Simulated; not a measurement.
# C₁₀H₂₂S: single points with varied inputs

Aim: run C₁₀H₂₂S under a spread of inputs, and see what each costs and gives.

Method: the settings change from run to run; program: unnamed code, Gaussian basis.

## 1. The relaxed structure

An earlier PBE0-D4 in a triple-zeta def2 set relaxation fixed the geometry.

SMILES `CC(C)CCSCCC(C)C`, 33 atoms, charge 0, spin multiplicity 1.

Atoms are counted from 1 here; the program's logs count them from 0.

Bond lengths: C1–C2 1.523 Å, C1–H12 1.093 Å, C1–H13 1.093 Å, C1–H14 1.094 Å, C2–C3 1.523 Å, C2–C4 1.532 Å, C2–H15 1.097 Å, C3–H16 1.094 Å, C3–H17 1.093 Å, C3–H18 1.093 Å, C4–C5 1.519 Å, C4–H19 1.095 Å, C4–H20 1.095 Å, C5–S6 1.806 Å, C5–H21 1.093 Å, C5–H22 1.093 Å, S6–C7 1.811 Å, C7–C8 1.520 Å and more. Angles: C2–C1–H12 110.9°, C2–C1–H13 111.6°, C2–C1–H14 111.4°, H12–C1–H13 107.2°, H12–C1–H14 107.8°, H13–C1–H14 107.8°, C1–C2–C3 111.1°, C1–C2–C4 112.4°, C1–C2–H15 107.3°, C3–C2–C4 112.4°, C3–C2–H15 107.3°, C4–C2–H15 105.8°, C2–C3–H16 111.6°, C2–C3–H17 111.4°, C2–C3–H18 110.8°, H16–C3–H17 107.8°, H16–C3–H18 107.1°, H17–C3–H18 107.8° and more.

## 2. BHLYP/6-31G

in.yaml

```yaml
crystal:
  periodic: [false, false, false]
  atoms:
    - {symbol: C, position_ang: [-1.531939, 1.662557, -2.754412]}
    - {symbol: C, position_ang: [-2.263033, 0.533192, -2.040537]}
    - {symbol: C, position_ang: [-3.750443, 0.834923, -1.918323]}
    - {symbol: C, position_ang: [-1.624925, 0.183485, -0.691912]}
    - {symbol: C, position_ang: [-1.655875, 1.297705, 0.339591]}
    - {symbol: S, position_ang: [-1.019087, 0.857058, 1.970987]}
    - {symbol: C, position_ang: [0.732489, 0.560041, 1.620586]}
    - {symbol: C, position_ang: [1.100505, -0.904418, 1.450202]}
    - {symbol: C, position_ang: [2.561341, -1.142518, 1.072868]}
    - {symbol: C, position_ang: [3.525220, -0.659908, 2.148155]}
    - {symbol: C, position_ang: [2.790431, -2.616978, 0.774087]}
    - {symbol: H, position_ang: [-1.926281, 1.804835, -3.763698]}
    - {symbol: H, position_ang: [-1.646180, 2.612758, -2.225468]}
    - {symbol: H, position_ang: [-0.461865, 1.453919, -2.840220]}
    - {symbol: H, position_ang: [-2.161522, -0.366017, -2.661129]}
    - {symbol: H, position_ang: [-3.929250, 1.762029, -1.366479]}
    - {symbol: H, position_ang: [-4.279678, 0.030193, -1.400981]}
    - {symbol: H, position_ang: [-4.204922, 0.954587, -2.904964]}
    - {symbol: H, position_ang: [-2.126155, -0.693786, -0.270365]}
    - {symbol: H, position_ang: [-0.585046, -0.109480, -0.870035]}
    - {symbol: H, position_ang: [-1.115660, 2.181428, -0.009915]}
    - {symbol: H, position_ang: [-2.683074, 1.612452, 0.541214]}
    - {symbol: H, position_ang: [1.279935, 1.001455, 2.455659]}
    - {symbol: H, position_ang: [0.997627, 1.139399, 0.730202]}
    - {symbol: H, position_ang: [0.456203, -1.348548, 0.686256]}
    - {symbol: H, position_ang: [0.874524, -1.439315, 2.380306]}
    - {symbol: H, position_ang: [2.765169, -0.575098, 0.153883]}
    - {symbol: H, position_ang: [4.560310, -0.869173, 1.866548]}
    - {symbol: H, position_ang: [3.444757, 0.414522, 2.325492]}
    - {symbol: H, position_ang: [3.330068, -1.171246, 3.096591]}
    - {symbol: H, position_ang: [2.128760, -2.970562, -0.020913]}
    - {symbol: H, position_ang: [3.821524, -2.804211, 0.463484]}
    - {symbol: H, position_ang: [2.596053, -3.225304, 1.663209]}
basis:
  gaussian: {orbitals: 6-31G}
hamiltonian: {xc: {name: BHLYP}}
output: {forces: true}
```

Started as:

```console
$ dft run in.yaml --threads 11 --pin off --events-out ev --progress --plain --max-ram 174080MiB --backend cpu
```

Output, shortened:

```text
Functional definition: BHLYP
  name "BHLYP"
  cite "Becke, J. Chem. Phys. 98, 1372 (1993) doi:10.1063/1.464304"
  cite "Becke, Phys. Rev. A 38, 3098 (1988) doi:10.1103/PhysRevA.38.3098"
  cite "Lee, Yang & Parr, Phys. Rev. B 37, 785 (1988) doi:10.1103/PhysRevB.37.785"
[...]
2114 factors; integrals over basis functions are off by at most 1.7e-4 eV
[...]
mean field -21553.64939996 eV, -792.0820058602 hartree, gradient 3.3e-5 eV, S^2 0.000000; 0 other end points of the search recorded, 0 dependent functions left out
[...]
reference -21553.64962650 eV, -792.0820141854 hartree; 49, 49 occupied and 98, 98 virtual orbitals, 2114 factors
Total energy: -21553.64962650 eV, -792.0820141854 hartree
Atom 0 at    -1.531939     1.662557    -2.754412 Å, force     0.196118     0.314054    -0.199546 eV/Å
Atom 1 at    -2.263033     0.533192    -2.040537 Å, force     0.024011    -0.285515    -0.190678 eV/Å
Atom 2 at    -3.750443     0.834923    -1.918323 Å, force    -0.413190     0.088905     0.028990 eV/Å
Atom 3 at    -1.624925     0.183485    -0.691912 Å, force     0.182463    -0.311873     0.136570 eV/Å
Atom 4 at    -1.655875     1.297705     0.339591 Å, force    -0.716163     0.770815    -1.088504 eV/Å
Atom 5 at    -1.019087     0.857058     1.970987 Å, force    -0.820114    -0.169844     1.579253 eV/Å
Atom 6 at     0.732489     0.560041     1.620586 Å, force     1.446875     0.199923    -0.156694 eV/Å
[...]
Atom 17 at    -4.204922     0.954587    -2.904964 Å, force     0.070737    -0.027849     0.160671 eV/Å
Atom 18 at    -2.126155    -0.693786    -0.270365 Å, force     0.072709     0.143045    -0.093039 eV/Å
Atom 19 at    -0.585046    -0.109480    -0.870035 Å, force    -0.173063     0.033311     0.007037 eV/Å
Atom 20 at    -1.115660     2.181428    -0.009915 Å, force    -0.128268    -0.211347     0.024928 eV/Å
Atom 21 at    -2.683074     1.612452     0.541214 Å, force     0.238445    -0.067231    -0.129733 eV/Å
Atom 22 at     1.279935     1.001455     2.455659 Å, force    -0.090887    -0.130343    -0.216895 eV/Å
Atom 23 at     0.997627     1.139399     0.730202 Å, force     0.005279    -0.153084     0.168018 eV/Å
Atom 24 at     0.456203    -1.348548     0.686256 Å, force     0.125515     0.058713     0.120971 eV/Å
Atom 25 at     0.874524    -1.439315     2.380306 Å, force     0.044804     0.090673    -0.154881 eV/Å
Atom 26 at     2.765169    -0.575098     0.153883 Å, force    -0.025523    -0.091262     0.143101 eV/Å
Atom 27 at     4.560310    -0.869173     1.866548 Å, force    -0.170614     0.037043     0.046626 eV/Å
Atom 28 at     3.444757     0.414522     2.325492 Å, force     0.022982    -0.184530    -0.031363 eV/Å
Atom 29 at     3.330068    -1.171246     3.096591 Å, force     0.037142     0.088761    -0.156568 eV/Å
Atom 30 at     2.128760    -2.970562    -0.020913 Å, force     0.119696     0.054975     0.127576 eV/Å
Atom 31 at     3.821524    -2.804211     0.463484 Å, force    -0.177706     0.030036     0.046505 eV/Å
Atom 32 at     2.596053    -3.225304     1.663209 Å, force     0.035040     0.096466    -0.150448 eV/Å
Dipole moment:     0.192104    -0.018577    -0.409059 e Å
```

It took 2.3 s on 11 threads of AMD EPYC 7R13, shared host; peak memory 0.61 GiB.

Largest force 1.788 eV/Å, dipole 2.17 D.

## 3. revPBE0/6-31++G**

Set apart from the defaults: atoms shaken by 0.03 Å.

in.yaml

```yaml
crystal:
  periodic: [false, false, false]
  atoms:
    - {symbol: C, position_ang: [-1.538183, 1.633123, -2.757591]}
    - {symbol: C, position_ang: [-2.271783, 0.491309, -2.040678]}
    - {symbol: C, position_ang: [-3.750363, 0.885066, -1.935726]}
    - {symbol: C, position_ang: [-1.619895, 0.169940, -0.698294]}
    - {symbol: C, position_ang: [-1.671712, 1.320489, 0.277214]}
    - {symbol: S, position_ang: [-0.997116, 0.850890, 2.020706]}
    - {symbol: C, position_ang: [0.725641, 0.546752, 1.591816]}
    - {symbol: C, position_ang: [1.109244, -0.866403, 1.439812]}
    - {symbol: C, position_ang: [2.587964, -1.166481, 1.075417]}
    - {symbol: C, position_ang: [3.554305, -0.685412, 2.149297]}
    - {symbol: C, position_ang: [2.788844, -2.610251, 0.752701]}
    - {symbol: H, position_ang: [-1.942494, 1.776817, -3.764548]}
    - {symbol: H, position_ang: [-1.630695, 2.634522, -2.242056]}
    - {symbol: H, position_ang: [-0.432941, 1.486785, -2.857099]}
    - {symbol: H, position_ang: [-2.134903, -0.340682, -2.655322]}
    - {symbol: H, position_ang: [-3.932409, 1.838702, -1.337406]}
    - {symbol: H, position_ang: [-4.293698, 0.020729, -1.438662]}
    - {symbol: H, position_ang: [-4.193247, 0.933350, -2.865515]}
    - {symbol: H, position_ang: [-2.132069, -0.725335, -0.282719]}
    - {symbol: H, position_ang: [-0.532072, -0.153650, -0.854454]}
    - {symbol: H, position_ang: [-1.113582, 2.168636, -0.031494]}
    - {symbol: H, position_ang: [-2.692371, 1.604468, 0.593185]}
    - {symbol: H, position_ang: [1.289159, 0.985487, 2.442817]}
    - {symbol: H, position_ang: [1.016400, 1.122667, 0.731111]}
    - {symbol: H, position_ang: [0.450260, -1.361927, 0.677044]}
    - {symbol: H, position_ang: [0.862351, -1.380117, 2.356657]}
    - {symbol: H, position_ang: [2.761004, -0.546719, 0.107676]}
    - {symbol: H, position_ang: [4.591443, -0.839713, 1.820658]}
    - {symbol: H, position_ang: [3.468084, 0.419613, 2.283259]}
    - {symbol: H, position_ang: [3.312634, -1.126570, 3.118837]}
    - {symbol: H, position_ang: [2.117176, -2.905016, -0.028180]}
    - {symbol: H, position_ang: [3.813084, -2.784596, 0.491676]}
    - {symbol: H, position_ang: [2.570250, -3.178805, 1.690193]}
basis:
  gaussian: {orbitals: "6-31++G**"}
hamiltonian: {xc: {name: revPBE0}}
output: {forces: true}
```

Started as:

```console
$ dft run in.yaml --threads 11 --pin off --events-out ev --progress --plain --max-ram 174080MiB --backend cuda --devices 0, --max-vram 75GiB
```

Output, shortened:

```text
Functional definition: revPBE0
  name "revPBE0"
  cite "Zhang & Yang, Phys. Rev. Lett. 80, 890 (1998) doi:10.1103/PhysRevLett.80.890"
  cite "Adamo & Barone, J. Chem. Phys. 110, 6158 (1999) doi:10.1063/1.478522"
  cite "Perdew, Burke & Ernzerhof, Phys. Rev. Lett. 77, 3865 (1996) doi:10.1103/PhysRevLett.77.3865"
[...]
3135 factors; integrals over basis functions are off by at most 1.3e-3 eV
[...]
mean field -21559.08094588 eV, -792.2816114912 hartree, gradient 2.0e-5 eV, S^2 0.000000; 0 other end points of the search recorded, 0 dependent functions left out
[...]
reference -21559.08108029 eV, -792.2816164305 hartree; 49, 49 occupied and 296, 296 virtual orbitals, 3135 factors
Total energy: -21559.08108029 eV, -792.2816164305 hartree
Atom 0 at    -1.538183     1.633123    -2.757591 Å, force     0.920949     1.233624     0.116958 eV/Å
[...]
Atom 23 at     1.016400     1.122667     0.731111 Å, force    -0.014538     0.523807    -0.629113 eV/Å
Atom 24 at     0.450260    -1.361927     0.677044 Å, force     0.512190     0.366855     0.430475 eV/Å
Atom 25 at     0.862351    -1.380117     2.356657 Å, force    -0.068169    -0.431799     0.635143 eV/Å
Atom 26 at     2.761004    -0.546719     0.107676 Å, force     0.070963    -0.822927     1.284777 eV/Å
Atom 27 at     4.591443    -0.839713     1.820658 Å, force    -0.066885    -0.322444     0.413589 eV/Å
Atom 28 at     3.468084     0.419613     2.283259 Å, force     0.016918    -0.593401    -0.023415 eV/Å
Atom 29 at     3.312634    -1.126570     3.118837 Å, force     0.341671    -0.293253     0.071827 eV/Å
Atom 30 at     2.117176    -2.905016    -0.028180 Å, force    -0.345605    -0.541755    -0.587503 eV/Å
Atom 31 at     3.813084    -2.784596     0.491676 Å, force     0.708633    -0.359452    -0.381965 eV/Å
Atom 32 at     2.570250    -3.178805     1.690193 Å, force     0.094069    -0.054703    -0.712846 eV/Å
Dipole moment:     0.135652    -0.033598    -0.414496 e Å
```

Run time: 5.5 s. Hardware: 1 × H100 with 11 threads of AMD EPYC 7R13, shared host; peak host memory 1 GiB.

Largest force 3.586 eV/Å, dipole 2.10 D.

## 4. CAM-B3LYP/cc-pVTZ-DK

Set apart from the defaults: atoms shaken by 0.15 Å.

in.yaml

```yaml
crystal:
  periodic: [false, false, false]
  atoms:
    - {symbol: C, position_ang: [-1.807146, 1.383397, -2.581012]}
    - {symbol: C, position_ang: [-2.465859, 0.826374, -1.866694]}
    - {symbol: C, position_ang: [-3.781296, 1.113503, -1.848669]}
    - {symbol: C, position_ang: [-1.633887, 0.263152, -0.526787]}
    - {symbol: C, position_ang: [-1.732634, 1.338815, 0.508869]}
    - {symbol: S, position_ang: [-1.277156, 0.669487, 1.876950]}
    - {symbol: C, position_ang: [0.718765, 0.479917, 1.511659]}
    - {symbol: C, position_ang: [1.209545, -1.008978, 1.447742]}
    - {symbol: C, position_ang: [2.645750, -1.150349, 0.914563]}
    - {symbol: C, position_ang: [3.556032, -0.633986, 2.310498]}
    - {symbol: C, position_ang: [2.642324, -2.894319, 0.821256]}
    - {symbol: H, position_ang: [-1.846953, 2.148484, -3.760822]}
    - {symbol: H, position_ang: [-1.692162, 2.810082, -2.007111]}
    - {symbol: H, position_ang: [-0.474511, 1.418521, -2.893489]}
    - {symbol: H, position_ang: [-2.168780, -0.343686, -2.897723]}
    - {symbol: H, position_ang: [-3.801598, 1.524966, -1.381248]}
    - {symbol: H, position_ang: [-4.297821, 0.035380, -1.460118]}
    - {symbol: H, position_ang: [-4.310887, 1.158412, -2.978330]}
    - {symbol: H, position_ang: [-2.164913, -0.779957, -0.419165]}
    - {symbol: H, position_ang: [-0.406774, -0.124961, -0.709116]}
    - {symbol: H, position_ang: [-1.114005, 2.115347, -0.088600]}
    - {symbol: H, position_ang: [-2.900847, 1.691495, 0.392598]}
    - {symbol: H, position_ang: [1.191901, 0.917829, 2.380872]}
    - {symbol: H, position_ang: [0.899025, 1.174073, 0.708412]}
    - {symbol: H, position_ang: [0.641098, -1.091215, 0.732876]}
    - {symbol: H, position_ang: [1.055487, -1.622614, 2.358265]}
    - {symbol: H, position_ang: [2.839071, -0.869080, 0.219987]}
    - {symbol: H, position_ang: [4.585616, -0.957726, 1.621330]}
    - {symbol: H, position_ang: [3.633169, 0.465947, 2.278477]}
    - {symbol: H, position_ang: [3.270738, -1.245549, 3.133535]}
    - {symbol: H, position_ang: [2.070406, -3.078949, -0.183077]}
    - {symbol: H, position_ang: [3.809421, -2.874639, 0.352246]}
    - {symbol: H, position_ang: [2.622900, -3.044907, 1.711559]}
basis:
  gaussian: {orbitals: cc-pVTZ-DK}
hamiltonian: {xc: {name: CAM-B3LYP}}
```

Same command.

Output, shortened:

```text
Functional definition: CAM-B3LYP
  name "CAM-B3LYP"
  cite "Yanai, Tew & Handy, Chem. Phys. Lett. 393, 51 (2004) doi:10.1016/j.cplett.2004.06.011"
  cite "Iikura, Tsuneda, Yanai & Hirao, J. Chem. Phys. 115, 3540 (2001) doi:10.1063/1.1383587"
  cite "Becke, Phys. Rev. A 38, 3098 (1988) doi:10.1103/PhysRevA.38.3098"
  cite "Lee, Yang & Parr, Phys. Rev. B 37, 785 (1988) doi:10.1103/PhysRevB.37.785"
  cite "Vosko, Wilk & Nusair, Can. J. Phys. 58, 1200 (1980) doi:10.1139/p80-159"
[...]
  # Exact exchange under (alpha + beta erf(omega r))/r, Becke's under what is left of 1/r.
[...]
3256 factors; their error is unknown
894 factors; integrals over basis functions are off by at most 1.1e-5 eV
[...]
mean field -21562.36877834 eV, -792.4024371056 hartree, gradient 3.3e-5 eV, S^2 0.000000; 0 other end points of the search recorded, 0 dependent functions left out
reference -21562.36899870 eV, -792.4024452035 hartree; 49, 49 occupied and 593, 593 virtual orbitals, 3256 factors
Total energy: -21562.36899870 eV, -792.4024452035 hartree
Relativity: scalar
```

Run time: 3.4 s. Hardware: 1 × H100 with 11 threads of AMD EPYC 7R13, shared host; peak host memory 1.2 GiB.

## 5. B97M-V/def2-mTZVP

Set apart from the defaults: high accuracy.

in.yaml

```yaml
crystal:
  periodic: [false, false, false]
  atoms:
    - {symbol: C, position_ang: [-1.531939, 1.662557, -2.754412]}
    - {symbol: C, position_ang: [-2.263033, 0.533192, -2.040537]}
    - {symbol: C, position_ang: [-3.750443, 0.834923, -1.918323]}
    - {symbol: C, position_ang: [-1.624925, 0.183485, -0.691912]}
    - {symbol: C, position_ang: [-1.655875, 1.297705, 0.339591]}
    - {symbol: S, position_ang: [-1.019087, 0.857058, 1.970987]}
    - {symbol: C, position_ang: [0.732489, 0.560041, 1.620586]}
    - {symbol: C, position_ang: [1.100505, -0.904418, 1.450202]}
    - {symbol: C, position_ang: [2.561341, -1.142518, 1.072868]}
    - {symbol: C, position_ang: [3.525220, -0.659908, 2.148155]}
    - {symbol: C, position_ang: [2.790431, -2.616978, 0.774087]}
    - {symbol: H, position_ang: [-1.926281, 1.804835, -3.763698]}
    - {symbol: H, position_ang: [-1.646180, 2.612758, -2.225468]}
    - {symbol: H, position_ang: [-0.461865, 1.453919, -2.840220]}
    - {symbol: H, position_ang: [-2.161522, -0.366017, -2.661129]}
    - {symbol: H, position_ang: [-3.929250, 1.762029, -1.366479]}
    - {symbol: H, position_ang: [-4.279678, 0.030193, -1.400981]}
    - {symbol: H, position_ang: [-4.204922, 0.954587, -2.904964]}
    - {symbol: H, position_ang: [-2.126155, -0.693786, -0.270365]}
    - {symbol: H, position_ang: [-0.585046, -0.109480, -0.870035]}
    - {symbol: H, position_ang: [-1.115660, 2.181428, -0.009915]}
    - {symbol: H, position_ang: [-2.683074, 1.612452, 0.541214]}
    - {symbol: H, position_ang: [1.279935, 1.001455, 2.455659]}
    - {symbol: H, position_ang: [0.997627, 1.139399, 0.730202]}
    - {symbol: H, position_ang: [0.456203, -1.348548, 0.686256]}
    - {symbol: H, position_ang: [0.874524, -1.439315, 2.380306]}
    - {symbol: H, position_ang: [2.765169, -0.575098, 0.153883]}
    - {symbol: H, position_ang: [4.560310, -0.869173, 1.866548]}
    - {symbol: H, position_ang: [3.444757, 0.414522, 2.325492]}
    - {symbol: H, position_ang: [3.330068, -1.171246, 3.096591]}
    - {symbol: H, position_ang: [2.128760, -2.970562, -0.020913]}
    - {symbol: H, position_ang: [3.821524, -2.804211, 0.463484]}
    - {symbol: H, position_ang: [2.596053, -3.225304, 1.663209]}
basis:
  gaussian: {orbitals: def2-mTZVP}
hamiltonian: {xc: {name: B97M-V}}
accuracy: high
output: {forces: true}
```

The command is unchanged.

Output:

```text
Functional definition: B97M-V
  name "B97M-V"
  cite "Mardirossian & Head-Gordon, J. Chem. Phys. 142, 074111 (2015) doi:10.1063/1.4907719"
  cite "Becke, J. Chem. Phys. 107, 8554 (1997) doi:10.1063/1.475007"
  cite "Vydrov & Van Voorhis, J. Chem. Phys. 133, 244103 (2010) doi:10.1063/1.3521275"
  # Of w^i u^j: cxij and so on, Table III.
  parameter cx00 = 1.000
  parameter cx01 = 1.308
  parameter cx02 = 1.901
  parameter cx10 = 0.416
  parameter cx11 = 3.070
  parameter css00 = 1.000
  parameter css02 = -1.855
  parameter css10 = -5.668
  parameter css32 = -20.497
  parameter css42 = -20.364
  parameter cos00 = 1.000
  parameter cos01 = 1.573
  parameter cos03 = -6.298
  parameter cos10 = 2.535
  parameter cos32 = -6.427
  parameter b = 6.0
  parameter c = 0.01
  gx(w, u) = cx00 + cx01*u + cx02*u^2 + (cx10 + cx11*u)*w
  gss(w, u) = css00 + css02*u^2 + css10*w + (css32*w^3 + css42*w^4)*u^2
  gos(w, u) = cos00 + cos01*u + cos03*u^3 + cos10*w + cos32*w^3*u^2
  exchange = spin_sum(e_x_unif_s*gx(b97_w, b97_u_x))
  correlation = spin_sum(e_c_pw_mod_same_spin*gss(b97_w, b97_u_same))
      + integral(e_c_pw_mod_opposite_spin*gos(b97_w_opposite, b97_u_opposite)) + vv10(b, c)
6255 factors; integrals over basis functions are off by at most 1.2e-7 eV
mean field evaluation 1: about -21535.2258 eV, gradient 1.1e2 eV
mean field evaluation 2: about -21491.9034 eV, gradient 1.7e2 eV
mean field evaluation 4: about -21565.3618 eV, gradient 9.6e0 eV
mean field evaluation 8: about -21565.5661 eV, gradient 6.0e-1 eV
mean field evaluation 16: about -21565.5670 eV, gradient 1.1e-4 eV
mean field -21565.56703138 eV, -792.5199707370 hartree, gradient 1.6e-8 eV, S^2 0.000000; 0 other end points of the search recorded, 0 dependent functions left out
the calculation of the forces begins
reference -21565.56704164 eV, -792.5199711138 hartree; 49, 49 occupied and 229, 229 virtual orbitals, 6255 factors
Total energy: -21565.56704164 eV, -792.5199711138 hartree
Atom 0 at    -1.531939     1.662557    -2.754412 Å, force    -0.038105    -0.035173     0.024942 eV/Å
Atom 1 at    -2.263033     0.533192    -2.040537 Å, force    -0.002716     0.008958    -0.016778 eV/Å
Atom 2 at    -3.750443     0.834923    -1.918323 Å, force     0.052685    -0.003890    -0.006070 eV/Å
Atom 3 at    -1.624925     0.183485    -0.691912 Å, force    -0.031418     0.048440    -0.013505 eV/Å
Atom 4 at    -1.655875     1.297705     0.339591 Å, force    -0.129335     0.081702    -0.273479 eV/Å
Atom 5 at    -1.019087     0.857058     1.970987 Å, force    -0.205358    -0.055564     0.369552 eV/Å
Atom 6 at     0.732489     0.560041     1.620586 Å, force     0.293329    -0.037383    -0.032545 eV/Å
Atom 7 at     1.100505    -0.904418     1.450202 Å, force     0.047062     0.023590    -0.009791 eV/Å
Atom 8 at     2.561341    -1.142518     1.072868 Å, force     0.003639    -0.028725     0.023622 eV/Å
Atom 9 at     3.525220    -0.659908     2.148155 Å, force    -0.032510    -0.005252    -0.048664 eV/Å
Atom 10 at     2.790431    -2.616978     0.774087 Å, force    -0.003613     0.055446     0.004644 eV/Å
Atom 11 at    -1.926281     1.804835    -3.763698 Å, force     0.056716    -0.000995     0.111368 eV/Å
Atom 12 at    -1.646180     2.612758    -2.225468 Å, force     0.018866    -0.090194    -0.070190 eV/Å
Atom 13 at    -0.461865     1.453919    -2.840220 Å, force    -0.107847     0.040537     0.006569 eV/Å
Atom 14 at    -2.161522    -0.366017    -2.661129 Å, force    -0.008948     0.060311     0.037587 eV/Å
Atom 15 at    -3.929250     1.762029    -1.366479 Å, force     0.001694    -0.097869    -0.065036 eV/Å
Atom 16 at    -4.279678     0.030193    -1.400981 Å, force     0.042857     0.100294    -0.052441 eV/Å
Atom 17 at    -4.204922     0.954587    -2.904964 Å, force     0.035936    -0.009733     0.120979 eV/Å
Atom 18 at    -2.126155    -0.693786    -0.270365 Å, force     0.057948     0.061166    -0.031326 eV/Å
Atom 19 at    -0.585046    -0.109480    -0.870035 Å, force    -0.072058     0.009671     0.018818 eV/Å
Atom 20 at    -1.115660     2.181428    -0.009915 Å, force    -0.067212    -0.072031    -0.007037 eV/Å
Atom 21 at    -2.683074     1.612452     0.541214 Å, force     0.110981    -0.013943    -0.066795 eV/Å
Atom 22 at     1.279935     1.001455     2.455659 Å, force    -0.019316    -0.054289    -0.116507 eV/Å
Atom 23 at     0.997627     1.139399     0.730202 Å, force     0.024834    -0.048421     0.056438 eV/Å
Atom 24 at     0.456203    -1.348548     0.686256 Å, force     0.044019     0.024443     0.076435 eV/Å
Atom 25 at     0.874524    -1.439315     2.380306 Å, force     0.014314     0.027963    -0.075274 eV/Å
Atom 26 at     2.765169    -0.575098     0.153883 Å, force    -0.013074    -0.025766     0.045794 eV/Å
Atom 27 at     4.560310    -0.869173     1.866548 Å, force    -0.110321     0.027243     0.050008 eV/Å
Atom 28 at     3.444757     0.414522     2.325492 Å, force     0.029879    -0.125725    -0.003845 eV/Å
Atom 29 at     3.330068    -1.171246     3.096591 Å, force     0.023311     0.057126    -0.088935 eV/Å
Atom 30 at     2.128760    -2.970562    -0.020913 Å, force     0.079943     0.020913     0.091092 eV/Å
Atom 31 at     3.821524    -2.804211     0.463484 Å, force    -0.119108     0.001920     0.035697 eV/Å
Atom 32 at     2.596053    -3.225304     1.663209 Å, force     0.022928     0.055227    -0.095325 eV/Å
Dipole moment:     0.154701    -0.018486    -0.351161 e Å
```

It took 9 s on 1 × H100 with 11 threads of AMD EPYC 7R13, shared host; peak host memory 2 GiB.

Largest force 0.426 eV/Å, dipole 1.85 D.

(Continued in part 2 of 2.)
